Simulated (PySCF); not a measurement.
# Phosphorus: the same states on changed settings

An exercise on one series of results from a longer session: the logs are not shown, and one member is left open.

Method: unrestricted determinants in a Gaussian basis, no spin-orbit coupling in the energies. Code: PySCF 2.14.0.

## The system

```
Element                                   : phosphorus (Z = 15)
Basis                                     : cc-pVDZ-DK
Hamiltonian                               : scalar relativity by spin-free X2C-1e
State 1                                   : P⁺: [Ne] 3s2 3p2, high-spin 3P determinant
State 2                                   : P²⁺: [Ne] 3s2 3p1, 2P determinant
Methods                                   : UHF, PBE, PBE0, MP2, CCSD(T)
Core shells frozen in the correlated runs : valence: [Ne] (for P⁺)
```

The outer shells:

P+ [Ne] 3s2 3p2
```
[Ne] core
3s [↑↓]
3p [↑ ][↑ ][  ]
```

P2+ [Ne] 3s2 3p1
```
[Ne] core
3s [↑↓]
3p [↑ ][  ][  ]
```

The sound run (cc-pVDZ-DK, the spin-free X2C one-electron Hamiltonian (Gaussian nucleus), symmetry-adapted start, fine grid, valence correlation) gave:

| species | method | energy (hartree) |
| --- | --- | --- |
| P⁺ | UHF | -341.15877 |
| P⁺ | PBE | -341.53798 |
| P⁺ | PBE0 | -341.56715 |
| P⁺ | MP2 (valence) | -341.20817 |
| P⁺ | CCSD(T) (valence) | -341.22954 |
| P²⁺ | UHF | -340.45437 |
| P²⁺ | PBE | -340.81047 |
| P²⁺ | PBE0 | -340.83854 |
| P²⁺ | MP2 (valence) | -340.49260 |
| P²⁺ | CCSD(T) (valence) | -340.51279 |

The runs were made by one driver on top of PySCF. The scripts below sum up each run's settings (the driver also hands on starting orbitals that pick excited configurations, and frozen orbitals as a list rather than a count), and the logs come from the driver's own runs.

The first run:

It was started by

```console
$ OMP_NUM_THREADS=1 python atomrun2.py TASK.json OUT
```

input.py

```python
from pyscf import gto, scf, dft, mp, cc
import basis_set_exchange as bse
mol = gto.M(atom="P 0 0 0", charge=1, spin=2, symmetry="D2h",
            basis=gto.basis.parse(bse.get_basis("cc-pVDZ-DK", elements=["P"], fmt="nwchem", header=False)),
            nucmod="G")
mf = scf.UHF(mol).sfx2c1e()
mf.irrep_nelec = {'Ag': (3, 3), 'B1u': (2, 1), 'B2u': (2, 1), 'B3u': (1, 1)}
mf.init_guess = "minao"
mf.max_cycle = 50
mf.kernel()
```

Among the steps run: Changed run, P⁺; Changed run, P²⁺: the ladder of methods.

One table of the session follows, with a row left open; its other results are not shown here.

Ionisation energy of P⁺:

```
 method  sound run (eV)
    UHF          19.168
    PBE               ?
   PBE0          19.826
    MP2          19.472
SCS-MP2          19.395
   CCSD          19.495
CCSD(T)          19.504
```

Estimate the missing values for PBE.

The run gave: sound run (eV): 19.796. In the column «sound run (eV)» it lies between CCSD(T) (19.504) and PBE0 (19.826).

Run times: 16 of the runs behind this (PySCF) took 0.03 to 0.1 s of wall time each (median 0.07 s), on one thread of Arm Neoverse V2. The hosts were shared, so the times are rough. Work shared with other runs, such as the integrals, isn't counted.
